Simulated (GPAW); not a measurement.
# HfCdO3 (P1) in GPAW: single point with PBE

Aim: the single point of HfCdO3 with PBE.

All numbers are computed with GPAW 26.7.0; they aren't measurements. Logs are shortened: lines on timing, memory, paths and dates and some standing lists are left out, and cuts for length are marked. The log counts tension as positive stress, the text compression.

## 1. The cell of the first run

The typed cell holds 5 atoms: a = 4.098 Å, b = 4.098 Å, c = 4.098 Å, α = 90.00°, β = 90.00°, γ = 90.00°.

The cell comes from a database or a generator and needn't be the stable form of this composition.

## 2. Single point, PBE (atoms moved at random, drawn with an rms of 0.05 Å)

run.py reads:

```python
from ase import Atoms
from ase.dft.bandgap import bandgap
from ase.io import write
from ase.units import GPa
from gpaw import GPAW, PW

atoms = Atoms(['Hf', 'Cd', 'O', 'O', 'O'],
              cell=[[4.098109, 0.0, 0.0],
                    [0.0, 4.098109, 0.0],
                    [0.0, 0.0, 4.098109]],
              scaled_positions=[[0.496521, 0.504206, 0.502464],
                                [-0.000735, -0.002312, 0.014325],
                                [0.014633, 0.494451, 0.512638],
                                [0.507182, 0.000872, 0.497053],
                                [0.499041, 0.508427, -0.008452]],
              pbc=True)

calc = GPAW(mode=PW(800),
            xc='PBE',
            kpts={'size': (7, 7, 7), 'gamma': True},
            occupations={'name': 'fermi-dirac', 'width': 0.05},
            nbands=37,
            convergence={'density': 1e-05, 'energy': 1e-05},
            maxiter=150,
            txt='gpaw.txt')
atoms.calc = calc
energy = atoms.get_potential_energy()
forces = atoms.get_forces()
stress = atoms.get_stress()
calc.write('gs.gpw')
write('result.traj', atoms)
print(f'Energy: {energy:.6f} eV')
print('Forces (eV/A):')
print(forces.round(4))
print('Stress (GPa):', (stress / GPa).round(3))
print('Fermi level:', round(calc.get_fermi_level(), 4), 'eV')
print(f'Gap: {bandgap(calc)[0]:.4f} eV, direct: {bandgap(calc, direct=True)[0]:.4f} eV')
```

Potentials or basis: GPAW PAW data sets (gpaw-data 1.2.1), pw.

On the command line:

```
$ OMP_NUM_THREADS=1 python run.py
```

gpaw.txt:

```text
__  _  _
 | _ |_)|_||  |
 |__||  | ||/\| - 26.7.0

Input parameters:
  mode=PW(ecut=800.0),
  convergence={'density': 1e-05, 'energy': 1e-05},
  kpts=MonkhorstPack(size=(7, 7, 7), gamma=True),
  maxiter=150,
  nbands=37,
  occupations=Occupations(name='fermi-dirac', width=0.05),
  xc=XC(name='PBE')

Diagonalizing LCAO Hamiltonian
Converting LCAO to pw mode
    .---------.
   /|         |
  / |   O     |
 *  |         |
 | O|  Hf     |
 |  .---------Cd
 | /  O      /
 |/         /
 *---------*

Atoms  # Å, Bohr magnetons
|   | symbol |         x |         y |         z |    initial magnetic moments |
|---|--------|-----------|-----------|-----------|-----------------------------|
| 0 |     Hf |  2.034797 |  2.066291 |  2.059152 | ( 0.0000,  0.0000,  0.0000) |
| 1 |     Cd | -0.003012 | -0.009475 |  0.058705 | ( 0.0000,  0.0000,  0.0000) |
| 2 |      O |  0.059968 |  2.026314 |  2.100846 | ( 0.0000,  0.0000,  0.0000) |
| 3 |      O |  2.078487 |  0.003574 |  2.036977 | ( 0.0000,  0.0000,  0.0000) |
| 4 |      O |  2.045124 |  2.083589 | -0.034637 | ( 0.0000,  0.0000,  0.0000) |

Unit cell  # Å
| periodic |        x |        y |        z |  lengths |    angles |
|----------|----------|----------|----------|----------|-----------|
|      yes | 4.098109 | 0.000000 | 0.000000 | 4.098109 | 90.000000 |
|      yes | 0.000000 | 4.098109 | 0.000000 | 4.098109 | 90.000000 |
|      yes | 0.000000 | 0.000000 | 4.098109 | 4.098109 | 90.000000 |

Number of symmetries: 1
Symmetry operations  # r_c * U_cc + t_c -> r_c
|   | kind |            matrix            |
|---|------|------------------------------|
| 0 |  E   |  1, 0, 0,  0, 1, 0,  0, 0, 1 |

BZ-sampling:
  Number of BZ points: 343
  Number of IBZ points: 172

  Monkhorst-Pack size: [7, 7, 7]
  Monkhorst-Pack shift: [0, 0, 0]

K-points  # in reciprocal-cell coordinates
|     |                                coordinates |     weight |
|-----|--------------------------------------------|------------|
|   0 | (  0.00000000,   0.00000000,   0.00000000) | 0.00291545 |
|   1 | (  0.00000000,   0.00000000,   0.14285714) | 0.00583090 |
|   2 | (  0.00000000,   0.00000000,   0.28571429) | 0.00583090 |
|   3 | (  0.00000000,   0.00000000,   0.42857143) | 0.00583090 |
|   4 | (  0.00000000,   0.14285714,  -0.42857143) | 0.00583090 |
|   5 | (  0.00000000,   0.14285714,  -0.28571429) | 0.00583090 |
|   6 | (  0.00000000,   0.14285714,  -0.14285714) | 0.00583090 |
|   7 | (  0.00000000,   0.14285714,   0.00000000) | 0.00583090 |
|   8 | (  0.00000000,   0.14285714,   0.14285714) | 0.00583090 |
|   9 | (  0.00000000,   0.14285714,   0.28571429) | 0.00583090 |
| ... |                                            |            |
| 171 | (  0.42857143,   0.42857143,   0.42857143) | 0.00583090 |

Plane wave coefficients: 3575
Cutoff: 800.0 eV

Spin-components: 1 (collinear spins)
Bands:           37
Projectors:      27
Spin-degeneracy: 2
Datatype:        complex128

Parallelization:
  kpt:    1
  domain: 1
  band:   1

Density:
  Valence electrons: 42.0
  Components: 1
  Grid points: [27 27 27]
  Charge: 0.0  # |e|

Potential:
  Grid points: [27 27 27]

species:
  Hf:
    name:    Hafnium
    Z:       72.0
    valence: 12
    core:    60
    charge:  0.0  # [|e|]
    compensation charges:
      type: gauss
      rc: 0.41  # [Å]
      lmax: 2
    cutoffs:
      filter: 2.36  # [Å]
      core: 4.02  # [Å]
    projectors
    | kind |    occ | energy [eV] | rcut [Å] |
    |------|--------|-------------|----------|
    |   5s |  2.000 |     -66.831 |    1.397 |
    |   6s |  2.000 |      -5.097 |    1.397 |
    |   5p |  6.000 |     -35.599 |    1.307 |
    |   6p |  0.000 |      -1.401 |    1.307 |
    |   5d |  2.000 |      -2.699 |    1.334 |
    |    d |        |      24.513 |    1.334 |

    Using partial waves for Hf as LCAO basis

  Cd:
    name:    Cadmium
    Z:       48.0
    valence: 12
    core:    36
    charge:  0.0  # [|e|]
    compensation charges:
      type: gauss
      rc: 0.38  # [Å]
      lmax: 2
    cutoffs:
      filter: 2.12  # [Å]
      core: 2.62  # [Å]
    projectors
    | kind |    occ | energy [eV] | rcut [Å] |
    |------|--------|-------------|----------|
    |   5s |  2.000 |      -5.655 |    1.191 |
    |   5p |  0.000 |      -1.186 |    1.228 |
    |   4d | 10.000 |     -11.739 |    1.164 |
    |    s |        |      21.556 |    1.191 |
    |    p |        |      26.026 |    1.228 |
    |    d |        |      15.473 |    1.164 |

    Using partial waves for Cd as LCAO basis

  O:
    name:    Oxygen
    Z:       8.0
    valence: 6
    core:    2
    charge:  0.0  # [|e|]
    compensation charges:
      type: gauss
      rc: 0.21  # [Å]
      lmax: 2
    cutoffs:
      filter: 1.17  # [Å]
      core: 0.83  # [Å]
    projectors
    | kind |    occ | energy [eV] | rcut [Å] |
    |------|--------|-------------|----------|
    |   2s |  2.000 |     -23.961 |    0.688 |
    |   2p |  4.000 |      -9.029 |    0.598 |
    |    s |        |       3.251 |    0.688 |
    |    p |        |      18.182 |    0.598 |
    |    d |        |       0.000 |    0.619 |

    Using partial waves for O as LCAO basis

Reference energy: -568181.790515  # eV

eigensolver:
  PPCG
  Converge bands: occupied
  niter=2

density mixing:
  MSR1-Mixer
  Pratt-step length: 0.05
  Maximum mixing coefficient: 0.75
  Old densities: 10
  SVD Regularization: 0.005
  Good broyden scale: 1.0
  Trust region scale: 1.0
  Backstep threshold: 4.0
  History deletion threshold: 6.0
  Fourier metric: weight=20.0, sigma=0.015

occupation numbers:
  Fermi-Dirac:
    width: 0.0500  # eV

poisson solver:
  ecut: 6400.0  # eV

xc functional:
  name: PBE with 2 nearest neighbor stencil

convergence criteria:
- Maximum integral of absolute [dens]ity change: 1e-05 electrons / valence electron
- Maximum [total energy] change in last 3 cyles: 1e-05 eV / valence electron
- Maximum integral of absolute [eigenst]ate change: 4e-08 eV^2 / valence electron
maximum number of iterations: 150

SCF iterations
|iter     | |      energy | eigst |  dens |
|---------|-|-------------|-------|-------|
|iter:   1| |  -42.574416 | +0.11 |       |
|iter:   2| |  -40.457854 | -1.72 | -0.83 |
|iter:   3| |  -35.025163 | -0.78 | -0.89 |
|iter:   4| |  -34.932958 | -2.39 | -1.42 |
|iter:   5| |  -34.915073 | -3.02 | -1.68 |
|iter:   6| |  -34.914918 | -4.35 | -2.53 |
|iter:   7| |  -34.915016c| -4.48 | -2.84 |
|iter:   8| |  -34.914822c| -5.09 | -3.06 |
|iter:   9| |  -34.914834c| -6.61 | -3.73 |
|iter:  10| |  -34.914830c| -7.67c| -4.22 |
|iter:  11| |  -34.914830c| -7.64c| -4.59 |
|iter:  12| |  -34.914830c| -7.78c| -4.83 |
|iter:  13| |  -34.914830c| -8.78c| -5.90c|

Converged in 13 steps
Energy contributions relative to reference atoms: (reference = -568181.790515)

Energy contributions:
  Kinetic:          58.507086
  Coulomb:         -59.879317
  Zero:              0.607572
  External:          0.000000
  Xc:              -34.149000
  Entropy:          -0.002340
  Spinorbit:         0.000000
  ----------------------------
  Free energy:     -34.916000
  Extrapolated:    -34.914830

dipole moment: (3.083838, 1.716791, -1.712208)  # |e|*Ang

Fermi level: 5.484
Eigenvalues  # (at kpt = [0.000, 0.000, 0.000])
| band index |      eig [eV] | occ [0-2] |
|------------|---------------|-----------|
|          0 |       -54.261 |     2.000 |
|        ... |               |           |
|         14 |         2.935 |     2.000 |
|         15 |         4.325 |     2.000 |
|         16 |         4.345 |     2.000 |
|         17 |         4.372 |     2.000 |
|         18 |         4.730 |     2.000 |
|         19 |         4.889 |     2.000 |
[... 8 lines left out ...]
|         28 |        14.894 |     0.000 |
|         29 |        14.941 |     0.000 |
|        ... |               |           |
|         36 |        25.109 |     0.000 |

No gap
No difference between direct/indirect transitions

Forces  # eV/Ang
|        x |        y |        z |
|----------|----------|----------|
|  1.09420 | -0.21577 | -0.62609 |  # Hf   0
| -0.05418 | -0.01049 |  0.03717 |  # Cd   1
| -1.50426 | -0.08246 | -0.16632 |  # O    2
|  0.27823 |  0.21772 | -0.35390 |  # O    3
|  0.18698 |  0.09123 |  1.10936 |  # O    4

Stress tensor  # eV/Ang^3
|         x |         y |         z |
|-----------|-----------|-----------|
| -0.022367 | -0.000703 | -0.000476 |
| -0.000703 | -0.015428 | -0.000102 |
| -0.000476 | -0.000102 | -0.018578 |

# Writing to gs.gpw (mode='')
```

Wall time 8 min (1 thread of Arm Neoverse V1, shared host); peak memory 0.71 GiB.

Results:

| Property | Result |
| --- | --- |
| Free energy | -34.9160 eV |
| Pressure | 3.0 GPa |
| Largest force | 1.516 eV/Å |
| Band gap on the k mesh | none (metal or under the smearing width) |

Forces on the atoms (eV/Å):
```
Hf   1.094 -0.216 -0.626
Cd  -0.054 -0.010  0.037
O   -1.504 -0.082 -0.166
O    0.278  0.218 -0.354
O    0.187  0.091  1.109
```
